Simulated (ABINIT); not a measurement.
# MoRu (P-6m2) in ABINIT: reference runs

How does MoRu come out in PBEsol? The cell is run as given.

All numbers are computed with ABINIT 10.8.3 (patched build); they aren't measurements. Logs are shortened: lines on timing, memory, paths and dates and some standing lists are left out, and cuts for length are marked. The log counts tension as positive stress, the text compression.

## (1) The crystal as given

It takes space group P-6m2 (No. 187, hexagonal). Conventional cell: a = 2.777 Å, b = 2.777 Å, c = 4.464 Å, α = 90.00°, β = 90.00°, γ = 120.00°. Ru (site symmetry -6m2) has 6 Mo at 2.75 Å and 6 Ru at 2.78 Å as nearest neighbours. Mo (site symmetry -6m2) has 6 Ru at 2.75 Å and 6 Mo at 2.78 Å as nearest neighbours.

The cell comes from a database or a generator and needn't be the stable form of this composition.

## (2) Single point, PBEsol

Input file run.abi:

```
# Pseudopotentials
pp_dirpath "./"
pseudos "Ru.upf, Mo.upf"

# Structure
acell 5.2485532989 5.248553299 8.4351837306
rprim
     1.0000000000     0.0000000000     0.0000000000
    -0.5000000000     0.8660254038     0.0000000000
     0.0000000000     0.0000000000     1.0000000000
ntypat 2
znucl 44 42
natom 2
typat 1 2
xred
     0.3333333333     0.6666666667     0.5000000000
     0.6666666667     0.3333333333     0.0000000000

# Plane-wave basis
ecut 42.0

# k points
kptopt 1
ngkpt 11 11 6
nshiftk 1
shiftk 0.0 0.0 0.0

# Exchange and correlation
ixc -116133

# Bands and occupations
nband 19
occopt 3
tsmear 0.00183747

# SCF cycle
nstep 100
tolvrs 1.0e-10

# Output
iomode 3
prtwf 0
prteig 0
prtebands 0
prtden 1
prtvha 1
prtvclmb 1
prtpot 1
prtelf 1
```

Potentials or basis: PseudoDojo NC SR PBEsol v0.4.1 standard.

The run is started by

```console
$ abinit run.abi > log 2>&1
```

run.abo:

```text
.Version 10.8.3 of ABINIT
 Symmetries : space group P-6 m 2 (#187); Bravais hP (primitive hexag.)
================================================================================
 Values of the parameters that define the memory need of the present run
     intxc =       0    ionmov =       0      iscf =       7    lmnmax =       6
     lnmax =       6     mgfft =      50  mpssoang =       3    mqgrid =    3001
     natom =       2  nloc_mem =       1    nspden =       1   nspinor =       1
    nsppol =       1      nsym =      12    n1xccc =    2501    ntypat =       2
    occopt =       3   xclevel =       2
       mpw =        2643          nfft =       51200          nkpt =          64
================================================================================
================================================================================

--------------------------------------------------------------------------------
------------- Echo of variables that govern the present computation ------------
--------------------------------------------------------------------------------
 -outvars: echo values of preprocessed input variables --------
            acell      5.2485532989E+00  5.2485532990E+00  8.4351837306E+00 Bohr
              amu      1.01070000E+02  9.59400000E+01
             ecut      4.20000000E+01 Hartree
                       outvar_i_n : Printing only first  50 k-points.
              ixc     -116133
                       outvar_i_n : Printing only first  50 k-points.
         kptrlatt       11    0    0      0   11    0      0    0    6
          kptrlen      5.06111024E+01
            natom           2
            nband          19
            ngfft          32      32      50
             nkpt          64
            nstep         100
             nsym          12
           ntypat           2
                       prtocc : prtvol=0, do not print more k-points.
           occopt           3
        prtebands           0
           prteig           0
           prtelf           1
           prtpot           1
         prtvclmb           1
           prtvha           1
            prtwf           0
            rprim      1.0000000000E+00  0.0000000000E+00  0.0000000000E+00
                      -5.0000000000E-01  8.6602540380E-01  0.0000000000E+00
                       0.0000000000E+00  0.0000000000E+00  1.0000000000E+00
          spgroup         187
           tolvrs      1.00000000E-10
           tsmear      1.83747000E-03 Hartree
            typat      1  2
                       outvars : Printing only first  50 k-points.
           xangst     -1.5651027032E-10  1.6035411792E+00  2.2318534985E+00
                       1.3887073969E+00  8.0177058962E-01  4.9557102832E-16
            xcart     -2.9576154680E-10  3.0302536602E+00  4.2175918653E+00
                       2.6242766492E+00  1.5151268302E+00  9.3649351947E-16
             xred      3.3333333330E-01  6.6666666670E-01  5.0000000000E-01
                       6.6666666663E-01  3.3333333337E-01  1.1102230246E-16
            znucl       44.00000   42.00000

[... 114 lines left out ...]

 ----iterations are completed or convergence reached----

 Mean square residual over all n,k,spin=   12.267E-07; max=  66.584E-05
 reduced coordinates (array xred) for    2 atoms
       0.333333333300      0.666666666700      0.500000000000
       0.666666666633      0.333333333367      0.000000000000
 rms dE/dt=  0.0000E+00; max dE/dt=  0.0000E+00; dE/dt below (all hartree)
    1       0.000000000000      0.000000000000      0.000000000000
    2       0.000000000000      0.000000000000      0.000000000000

 cartesian coordinates (angstrom) at end:
    1     -0.00000000015651     1.60354117916640     2.23185349849252
    2      1.38870739690401     0.80177058962329     0.00000000000000

 cartesian forces (hartree/bohr) at end:
    1     -0.00000000000000    -0.00000000000000    -0.00000000000000
    2     -0.00000000000000    -0.00000000000000    -0.00000000000000
 frms,max,avg= 0.0000000E+00 0.0000000E+00   0.000E+00  0.000E+00  0.000E+00 h/b

 cartesian forces (eV/Angstrom) at end:
    1     -0.00000000000000    -0.00000000000000    -0.00000000000000
    2     -0.00000000000000    -0.00000000000000    -0.00000000000000
 frms,max,avg= 0.0000000E+00 0.0000000E+00   0.000E+00  0.000E+00  0.000E+00 e/A
 length scales=  5.248553298900  5.248553299000  8.435183730600 bohr
              =  2.777414794103  2.777414794156  4.463706996985 angstroms
 Fermi (or HOMO) energy (hartree) =   0.60409   Average Vxc (hartree)=  -0.51638
 Eigenvalues (hartree) for nkpt=  64  k points:
 kpt#   1, nband= 19, wtk=  0.00138, kpt=  0.0000  0.0000  0.0000 (reduced coord)
  -2.05573   -1.62415   -0.95380   -0.94292   -0.94292   -0.67289   -0.64767   -0.64767
   0.34224    0.41536    0.53897    0.53897    0.55460    0.59226    0.59226    0.59375
   0.59375    0.66325    0.71177
      occupation numbers for kpt#   1
   2.00000    2.00000    2.00000    2.00000    2.00000    2.00000    2.00000    2.00000
   2.00000    2.00000    2.00000    2.00000    2.00000    1.99680    1.99680    1.99283
   1.99283    0.00000    0.00000
 prteigrs : prtvol=0 or 1, do not print more k-points.

--- !EnergyTerms
iteration_state     : {dtset: 1, }
comment             : Components of total free energy in Hartree
kinetic             :  5.47428868031325E+01
hartree             :  2.42559429811647E+01
xc                  : -2.71956093644338E+01
Ewald energy        : -1.39954346871945E+02
psp_core            :  5.39573659146549E+00
local_psp           : -1.04745170331851E+02
non_local_psp       :  1.62072160364336E+01
internal            : -1.71293344156033E+02
'-kT*entropy'       : -7.20287165714464E-04
total_energy        : -1.71294064443198E+02
total_energy_eV     : -4.66114894920783E+03
band_energy         : -9.92435642914715E+00
...

 Cartesian components of stress tensor (hartree/bohr^3)
  sigma(1 1)=  3.44955400E-04  sigma(3 2)=  0.00000000E+00
  sigma(2 2)=  3.44955398E-04  sigma(3 1)=  0.00000000E+00
  sigma(3 3)=  4.29283484E-04  sigma(2 1)=  2.98746454E-13

-Cartesian components of stress tensor (GPa)         [Pressure= -1.0976E+01 GPa]
- sigma(1 1)=  1.01489383E+01  sigma(3 2)=  0.00000000E+00
- sigma(2 2)=  1.01489382E+01  sigma(3 1)=  0.00000000E+00
- sigma(3 3)=  1.26299561E+01  sigma(2 1)=  8.78942413E-09

== END DATASET(S) ==============================================================
================================================================================

 -outvars: echo values of variables after computation  --------
            acell      5.2485532989E+00  5.2485532990E+00  8.4351837306E+00 Bohr
           etotal     -1.7129406444E+02
            fcart     -0.0000000000E+00 -0.0000000000E+00 -0.0000000000E+00
                      -0.0000000000E+00 -0.0000000000E+00 -0.0000000000E+00
            rprim      1.0000000000E+00  0.0000000000E+00  0.0000000000E+00
                      -5.0000000000E-01  8.6602540380E-01  0.0000000000E+00
                       0.0000000000E+00  0.0000000000E+00  1.0000000000E+00
           strten      3.4495539994E-04  3.4495539793E-04  4.2928348377E-04
                       0.0000000000E+00  0.0000000000E+00  2.9874645395E-13
           xangst     -1.5651027032E-10  1.6035411792E+00  2.2318534985E+00
                       1.3887073969E+00  8.0177058962E-01  4.9557102832E-16
             xred      3.3333333330E-01  6.6666666670E-01  5.0000000000E-01
                       6.6666666663E-01  3.3333333337E-01  1.1102230246E-16
 Calculation completed.
```

It took 91 s on 1 thread of Arm Neoverse V2, shared host; peak memory 0.11 GiB.

What came out:

- Free energy: -4661.1489 eV
- Pressure: -11.0 GPa
- Band gap on the k mesh: none (metal or under the smearing width)
- Valence electrons inside the program's atomic spheres: Ru 12.85; Mo 10.51

Levels at points of the mesh, in eV from the Fermi level:
```tsv
k point	band 13	band 14	band 15	band 16	band 17	band 18
(0.00, 0.00, 0.00)	-1.35	-0.32	-0.32	-0.28	-0.28	1.61
(0.00, 0.00, 0.50)	-1.97	-1.37	-1.24	-1.24	1.31	1.31
```
